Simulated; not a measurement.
# Zr3Si: symmetry broken, then relaxed

This session takes Zr3Si and sets out to relax the cell and disturb the structure and relax it again.

Method: DFT PBEsol, scalar-relativistic, plane waves, PAW.

### Step 1. Starting point

Symmetry: P6_3/mmc, No. 194, hexagonal system. The conventional cell has a = 6.117 Å, b = 6.117 Å, c = 4.971 Å, α = 90.00°, β = 90.00°, γ = 120.00°. Zr (site symmetry mm2) is surrounded by 8 Zr at 2.95 to 3.17 Å and 4 Si at 3.01 to 3.06 Å. Si (site symmetry -6m2) has 12 Zr at 3.01 to 3.06 Å in its first shell of neighbours.

As a file:

```cif
data_structure
_symmetry_space_group_name_H-M 'P6_3/mmc'
_symmetry_Int_Tables_number 194
_cell_length_a 6.1174
_cell_length_b 6.1174
_cell_length_c 4.9711
_cell_angle_alpha 90.000
_cell_angle_beta 90.000
_cell_angle_gamma 120.000
_cell_volume 161.11
loop_
_atom_site_label
_atom_site_type_symbol
_atom_site_symmetry_multiplicity
_atom_site_Wyckoff_symbol
_atom_site_fract_x
_atom_site_fract_y
_atom_site_fract_z
_atom_site_occupancy
Zr1 Zr 6 h 0.34547 0.17273 0.75000 1
Si1 Si 2 d 0.66667 0.33333 0.25000 1
```

Source of the structure: the Materials Project (structure only).

### Step 2. Quick check of gap, pressure and forces

Input file input.yaml:

```yaml
crystal:
  lattice:
    - [6.1173840222, 0.0, 0.0]
    - [-3.0586920111, 5.2978099679, 0.0]
    - [0.0, 0.0, 4.971086]
  atoms:
    - { symbol: Zr, position: [0.345469, 0.1727345, 0.75] }
    - { symbol: Zr, position: [0.8272655, 0.1727345, 0.75] }
    - { symbol: Zr, position: [0.8272655, 0.654531, 0.75] }
    - { symbol: Zr, position: [0.654531, 0.8272655, 0.25] }
    - { symbol: Zr, position: [0.1727345, 0.8272655, 0.25] }
    - { symbol: Zr, position: [0.1727345, 0.345469, 0.25] }
    - { symbol: Si, position: [0.66666667, 0.33333333, 0.25] }
    - { symbol: Si, position: [0.33333333, 0.66666667, 0.75] }
basis:
  ecutwfc: 420
kpoints:
  mp_grid: { grid: [3, 3, 4] }
hamiltonian:
  xc: pbesol
scf:
  occupations: { method: gaussian, width: 0.1 }
output:
  forces: true
  stress: true
  eigenvalues: true
```

The run is started by

```bash
$ dft run input.yaml --threads 2 --pin off --max-ram 5120MiB --backend cpu --events-out ev --progress --plain --runs-dir out
```

Standard output, cut to the lines that bear on the results:

```text
Warning: RAYON_NUM_THREADS=2 ignored (pool sized by the plan → 2); use --threads N
[...]
Pseudopotentials: kind: paw
Pseudopotential: Zr, paw, valence charge 12, recommended cutoff 420 eV (normal), Zr.paw
Pseudopotential: Si, paw, valence charge 4, recommended cutoff 420 eV (normal), Si.paw
Functional definition: PBEsol
[...]
Crystal: 8 atoms, lattice volume = 161.107 Å³
Basis set: ecut = 420 eV, 3167 PW (Γ), exchange–correlation on 90×90×72 points (8 copies of the dense FFT grid, shifted against one another)
Bands: 48, of which v1, the nominal top of the filled ones, is band 40 counted from 1 (39 counted from 0)
Symmetry: 24 space group operations
Space group: P63/mmc (ITA 194), of the structure as read, at distance tolerance 5.4e-5 Å
[...]
Entropy (-TS):   -0.034433 eV (-4.304 meV/atom)
Fermi energy:    13.936809 eV
[...]
--- Forces (eV/Å), atoms counted from 1 ---
  atom   1  Zr    -0.02136758    -0.01233658     0.00000000
  atom   2  Zr     0.02136758    -0.01233658     0.00000000
  atom   3  Zr     0.00000000     0.02467316     0.00000000
  atom   4  Zr     0.02136758     0.01233658     0.00000000
  atom   5  Zr    -0.02136758     0.01233658     0.00000000
  atom   6  Zr    -0.00000000    -0.02467316     0.00000000
  atom   7  Si     0.00000000     0.00000000     0.00000000
  atom   8  Si     0.00000000    -0.00000000     0.00000000
[...]
--- Stress (GPa, compression-positive) ---
       -4.001733       0.000000       0.000000
        0.000000      -4.001733       0.000000
        0.000000       0.000000      -5.976892
  P = ⅓ Tr σ = -4.6601 GPa (-46.601 kbar)
--- Band table (eV; the first three rows and the last of 9) ---
[...]
```

Wall time 1.3 s (2 threads of Intel Xeon 6975P-C (Granite Rapids), shared host); peak memory 0.51 GiB.

The probe gives pressure -4.7 GPa, largest force 0.02 eV/Å, gap on this mesh none (metal). The gap decides the next run's mesh: 6×6×8 points.

(Continued in part 2 of 3.)
